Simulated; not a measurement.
# CrAuS2: the effect of functional

The system is CrAuS2.

```xyz
4
Lattice="1.7706 1.0223 7.1080 -1.7706 1.0223 7.1080 0.0000 -2.0445 7.1080" Properties=species:S:1:pos:R:3 pbc="T T T"
Au    0.0000    0.0000    0.0000
Cr    0.0000    0.0000   10.6620
S     0.0000    0.0000    2.2962
S     0.0000    0.0000   19.0279
```

The cell comes from a database or a generator and needn't be the stable form of this composition.

Alike in all runs:

- Program: an electronic-structure code
- Task: band structure
- Potentials or basis: all-electron LAPW, scalar-relativistic
- Cutoff: 290 eV (chosen from the basis error)
- Basis error allowed: 0.002 eV/atom
- k mesh: 9 × 9 × 9
- Occupations: fermi-dirac, width 0.05 eV
- Spin: collinear spin, ferromagnetic start
- Starting moments: [0.0, 3.0, 0.0, 0.0] μB

Problem. One run gave: gap on the mesh 0.36 eV; pressure -6.9 GPa; largest force 0.29 eV/Å. Which functional did it use?
A. r2SCAN
B. PBE
C. LDA
D. PBEsol

Solution. C.

| functional | gap on the mesh (eV) | pressure (GPa) | largest force (eV/Å) |
| --- | --- | --- | --- |
| PBE | 0.65 | 0.8 | 0.25 |
| LDA | 0.36 | -6.9 | 0.29 |
| PBEsol | 0.54 | -3.8 | 0.25 |
| r2SCAN | 1.19 | -0.1 | 0.01 |

Caveats: spin-orbit coupling is left out, which moves the levels of the heavy elements; a cell with one magnetic atom can't hold antiferromagnetic order, which such compounds often take.

A k mesh can miss the band edges.

Wall time of the runs with 4 atoms in the input: LDA band structure, 77 s; PBEsol band structure, 84 s; PBE band structure, 85 s; r2SCAN band structure, 1.7 min. They ran on 4 threads of Intel Xeon at 2.7 GHz. Each time covers all that its run computed. The hosts were shared, so the times are rough. The program was a development build.
